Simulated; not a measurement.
# GeN₂H (doublet): one geometry, many settings at a displaced geometry (v1), part 2 of 2

Gaussian basis; the settings change from run to run.

## 7. CISD/cc-pVDZ

Contents of in.yaml:

```yaml
crystal:
  periodic: [false, false, false]
  atoms:
    - {symbol: N, position_ang: [-0.005347, -0.066846, 1.740022]}
    - {symbol: Ge, position_ang: [-0.006180, 0.032864, 0.021959]}
    - {symbol: N, position_ang: [0.041784, -0.151037, -1.695961]}
    - {symbol: H, position_ang: [-0.060993, 0.659355, -2.194805]}
basis:
  gaussian: {orbitals: cc-pVDZ}
magnetization: {spin_polarized: false, initial_magnetization: 1}
correlation: {active_space: {ras: {orbitals: [7, 1, 36], electrons: 15, max_holes: 2, max_particles: 2}, fixed_orbitals: true}}
scf: {lower_state_search: off}
output: {forces: true}
```

Launch:

```bash
$ dft run in.yaml --threads 1 --pin off --events-out ev --progress --plain --max-ram 2393MiB
```

What it wrote (excerpt; [...] marks lines left out):

```text
Functional definition: HF
  name "HF"
  cite "Fock, Z. Phys. 61, 126 (1930) doi:10.1007/BF01340294"
  parent pbe
[...]
645 factors; integrals over basis functions are off by at most 7.6e-4 eV
[...]
mean field -59446.99099606 eV, -2184.6366244874 hartree, gradient 4.5e-6 eV, S^2 0.750000; 0 other end points of the search recorded, 0 dependent functions left out
reference -59446.99099606 eV, -2184.6366244874 hartree; 24, 23 occupied and 36, 37 virtual orbitals, 645 factors
state -59457.05793673 eV, -2185.0065777336 hartree
[...]
Total energy: -59457.05793673 eV, -2185.0065777336 hartree
Atom 0 at    -0.005347    -0.066846     1.740022 Å, force     0.000343    -0.067148     0.491462 eV/Å
Atom 1 at    -0.006180     0.032864     0.021959 Å, force     0.029994     0.034661    -2.085938 eV/Å
Atom 2 at     0.041784    -0.151037    -1.695961 Å, force     0.381771    -3.177630     3.359418 eV/Å
Atom 3 at    -0.060993     0.659355    -2.194805 Å, force    -0.412108     3.210117    -1.764942 eV/Å
Dipole moment:    -0.043855     0.320789    -0.265933 e Å
Checks for a lower state left out: starts, cluster_reference, orbital_swaps, neighbouring_geometries, increment
```

Run time: 14 s. Hardware: 1 thread of Arm Neoverse V2, shared host; peak memory 0.27 GiB.

From the report: 164,852 determinants.

## 8. CCSD on ROHF/cc-pVDZ

Contents of in.yaml:

```yaml
crystal:
  periodic: [false, false, false]
  atoms:
    - {symbol: N, position_ang: [-0.005347, -0.066846, 1.740022]}
    - {symbol: Ge, position_ang: [-0.006180, 0.032864, 0.021959]}
    - {symbol: N, position_ang: [0.041784, -0.151037, -1.695961]}
    - {symbol: H, position_ang: [-0.060993, 0.659355, -2.194805]}
basis:
  gaussian: {orbitals: cc-pVDZ, fitting: {mean_field: def2-universal-jkfit}}
magnetization: {spin_polarized: false, initial_magnetization: 1}
hamiltonian: {pseudopotentials: {relativity: scalar}}
correlation: {method: ccsd, electrons: outside_noble_gas}
```

Same command.

What it wrote (excerpt; [...] marks lines left out):

```text
Functional definition: HF
  name "HF"
  cite "Fock, Z. Phys. 61, 126 (1930) doi:10.1007/BF01340294"
  parent pbe
[...]
438 factors; integrals over basis functions are off by at most 1.7e-1 eV
[...]
mean field -59914.23984650 eV, -2201.8077030286 hartree, gradient 4.7e-6 eV, S^2 0.750000; 8 other end points of the search recorded, 0 dependent functions left out
[...]
determinant -59914.23984650 eV, -2201.8077030286 hartree, with singles and doubles -59925.75286673 eV, -2202.2307987182 hartree
determinant -59914.00408811 eV, -2201.7990390674 hartree, with singles and doubles -59925.33181553 eV, -2202.2153253718 hartree
determinant -59913.01528263 eV, -2201.7627011363 hartree, with singles and doubles -59925.43358848 eV, -2202.2190654589 hartree
determinant -59912.91747707 eV, -2201.7591068483 hartree, with singles and doubles -59925.60276654 eV, -2202.2252826378 hartree
[...]
determinant -59914.00408811 eV, -2201.7990390674 hartree, with singles and doubles -59925.34510491 eV, -2202.2158137477 hartree
determinant -59913.01528263 eV, -2201.7627011363 hartree, with singles and doubles -59925.63047274 eV, -2202.2263008221 hartree
determinant -59912.91747707 eV, -2201.7591068483 hartree, with singles and doubles -59925.68407159 eV, -2202.2282705433 hartree
unrestricted determinant -59914.76833784 eV, -2201.8271247271 hartree, S^2 1.7329
16 core orbitals not correlated: weight in the atoms' cores, before any rotation towards them, 0.993 or more for the frozen orbitals, at most 0.005 for the correlated occupied ones
reference -59914.23984650 eV, -2201.8077030286 hartree; 8, 7 occupied and 36, 37 virtual orbitals, 438 factors
second order -10.97193209 eV of doubles, -0.06613299 eV of singles
cycle   1  -11.55473045 eV  change    1.3e-6 eV  update   3.9e-6
WARN: the results are in doubt because among natural orbitals full CI differs from the method by -0.230 eV
Total energy: -59925.79457696 eV, -2202.2323315407 hartree
Relativity: scalar
In doubt: among natural orbitals full CI differs from the method by -0.230 eV
```

Run time: 19 s. Hardware: 1 thread of Arm Neoverse V2, shared host.

From the report: correlation -11.5547 eV; T1 0.056; largest double amplitude 0.11. The program marks this result as in doubt; its last lines say why.

## 9. CCSD(T)/cc-pVDZ

Contents of in.yaml:

```yaml
crystal:
  periodic: [false, false, false]
  atoms:
    - {symbol: N, position_ang: [-0.005347, -0.066846, 1.740022]}
    - {symbol: Ge, position_ang: [-0.006180, 0.032864, 0.021959]}
    - {symbol: N, position_ang: [0.041784, -0.151037, -1.695961]}
    - {symbol: H, position_ang: [-0.060993, 0.659355, -2.194805]}
basis:
  gaussian: {orbitals: cc-pVDZ}
magnetization: {spin_polarized: true, initial_magnetization: 1}
hamiltonian: {xc: {name: B3LYP}}
correlation: {method: ccsd_t, electrons: outside_noble_gas, diis_vectors: 4}
```

Launched as before.

What it wrote (excerpt; [...] marks lines left out):

```text
Functional definition: B3LYP
  name "B3LYP"
  cite "Stephens, Devlin, Chabalowski & Frisch, J. Phys. Chem. 98, 11623 (1994) doi:10.1021/j100096a001"
  cite "Becke, Phys. Rev. A 38, 3098 (1988) doi:10.1103/PhysRevA.38.3098"
  cite "Lee, Yang & Parr, Phys. Rev. B 37, 785 (1988) doi:10.1103/PhysRevB.37.785"
  cite "Vosko, Wilk & Nusair, Can. J. Phys. 58, 1200 (1980) doi:10.1139/p80-159"
[...]
645 factors; integrals over basis functions are off by at most 7.6e-4 eV
[...]
mean field -59510.13909026 eV, -2186.9572741461 hartree, gradient 7.4e-6 eV, S^2 0.797356; 2 other end points of the search recorded, 0 dependent functions left out
16 core orbitals not correlated: weight in the atoms' cores, before any rotation towards them, 0.991 or more for the frozen orbitals, at most 0.004 for the correlated occupied ones
reference -59446.07900160 eV, -2184.6031093091 hartree; 8, 7 occupied and 36, 37 virtual orbitals, 645 factors
second order -12.49962659 eV of doubles, -0.65454540 eV of singles
cycle   1  -10.97845460 eV  change     2.1e0 eV  update   2.4e-1
[...]
cycle  17  -12.15188490 eV  change   -6.4e-6 eV  update   1.2e-5
perturbative correction -0.77509452 eV, -0.0284841981 hartree
WARN: these amplitudes may be one of several solutions (largest doubles amplitude 0.11, level shift 0.18 eV)
Total energy: -59459.00598101 eV, -2185.0781670405 hartree
```

Wall time 6.5 s (1 thread of Arm Neoverse V2, shared host).

From the report: ⟨S²⟩ of the determinant 0.797 (pure doublet: 0.75); correlation -12.9270 eV; T1 0.014; largest double amplitude 0.11. The orbitals are Kohn-Sham ones, so correlation energy and T1 don't compare with those on Hartree-Fock orbitals. The report flags that the cluster equations may have other roots.

## 10. CCSDT on UHF/STO-3G

in.yaml, as its differences from that of step 9:

```diff
@@ -8,5 +8,5 @@
 basis:
-  gaussian: {orbitals: cc-pVDZ}
+  gaussian: {orbitals: STO-3G}
 magnetization: {spin_polarized: true, initial_magnetization: 1}
-hamiltonian: {xc: {name: B3LYP}}
-correlation: {method: ccsd_t, electrons: outside_noble_gas, diis_vectors: 4}
+correlation: {method: ccsdt, electrons: all}
+output: {forces: true}
```

The command is unchanged.

What it wrote (excerpt; [...] marks lines left out):

```text
Functional definition: HF
  name "HF"
  cite "Fock, Z. Phys. 61, 126 (1930) doi:10.1007/BF01340294"
  parent pbe
[...]
418 factors; integrals over basis functions are off by at most 3.5e-8 eV
[...]
mean field -58768.15074692 eV, -2159.6897054662 hartree, gradient 1.7e-6 eV, S^2 2.087960; 11 other end points of the search recorded, 0 dependent functions left out
determinant -58768.15074692 eV, -2159.6897054662 hartree, with singles and doubles -58772.57570084 eV, -2159.8523195232 hartree
determinant -58767.06131822 eV, -2159.6496696998 hartree, with singles and doubles -58771.80456199 eV, -2159.8239806931 hartree
determinant -58766.73318475 eV, -2159.6376110173 hartree, with singles and doubles -58771.29503849 eV, -2159.8052560498 hartree
determinant -58766.47208594 eV, -2159.6280158130 hartree, with singles and doubles -58772.11400009 eV, -2159.8353523335 hartree
[...]
determinant -58766.47208594 eV, -2159.6280158130 hartree, with singles and doubles -58772.47991660 eV, -2159.8487995174 hartree
determinant -58766.45865437 eV, -2159.6275222116 hartree, with singles and doubles -58772.21016437 eV, -2159.8388863057 hartree
reference -58768.15074692 eV, -2159.6897054662 hartree; 24, 23 occupied and 5, 6 virtual orbitals, 418 factors
second order -2.42054325 eV of doubles, -0.00000000 eV of singles
cycle   1  -2.84102612 eV  change   -4.2e-1 eV  update   1.3e-1
[...]
cycle  34  -4.78213832 eV  change    1.4e-7 eV  update   5.5e-7
[...]
Total energy: -58772.93288525 eV, -2159.8654458081 hartree
Atom 0 at    -0.005347    -0.066846     1.740022 Å, force     0.013433     0.076892    -3.405147 eV/Å
Atom 1 at    -0.006180     0.032864     0.021959 Å, force    -0.016647     0.099468     1.924282 eV/Å
Atom 2 at     0.041784    -0.151037    -1.695961 Å, force     0.807286    -6.453541     4.890880 eV/Å
Atom 3 at    -0.060993     0.659355    -2.194805 Å, force    -0.804072     6.277181    -3.410015 eV/Å
Dipole moment:    -0.034167     0.265534    -0.271855 e Å
```

Run time: 97 s. Hardware: 1 thread of Arm Neoverse V2, shared host; peak memory 0.88 GiB.

From the report: ⟨S²⟩ of the determinant 2.088 (pure doublet: 0.75); correlation -4.7821 eV; T1 0.058; largest double amplitude 0.21. The determinant is far from a pure spin state, so its energy mixes those of several spin states (harmless only where they are near-degenerate, as at dissociation).

## 11. The runs in one table

 † marks a result that the program doubts.

```csv
level,correlated,functions,energy (eV),time
"NEVPT2(3,2)/6-31G (mean of several states) †",valence,49,-59448.5907,6 s
"MRCISD+Q(1,5)/STO-3G †",outside noble gas,29,-58772.4159,4.6 s
CCSDT on ROHF/STO-3G †,outside noble gas,29,-58772.5814,5.5 s
CCSD(T) on UHF/cc-pVDZ †,outside noble gas,60,-59459.1274,30 s
CCSD on ROHF/cc-pVDZ †,outside noble gas,60,-59458.5301,11 s
CISD/cc-pVDZ,outside noble gas,60,-59457.0579,14 s
CCSD on ROHF/cc-pVDZ (relativity set) †,outside noble gas,60,-59925.7946,19 s
CCSD(T)/cc-pVDZ (on B3LYP orbitals) †,outside noble gas,60,-59459.0060,6.5 s
CCSDT on UHF/STO-3G,all,29,-58772.9329,97 s
```

## 12. What came out

What follows sums up all 2 parts.

| quantity | value |
| --- | --- |
| runs | 9 |
| quickest | MRCISD+Q(1,5)/STO-3G †, 4.6 s |
| slowest | CCSDT on UHF/STO-3G, 97 s |

**Reading.** Total energies in different bases, with other cores or another treatment of relativity can't be set against each other. CCSDT on UHF/STO-3G took 21 times as long as MRCISD+Q(1,5)/STO-3G †; the jobs differ in more than the method.
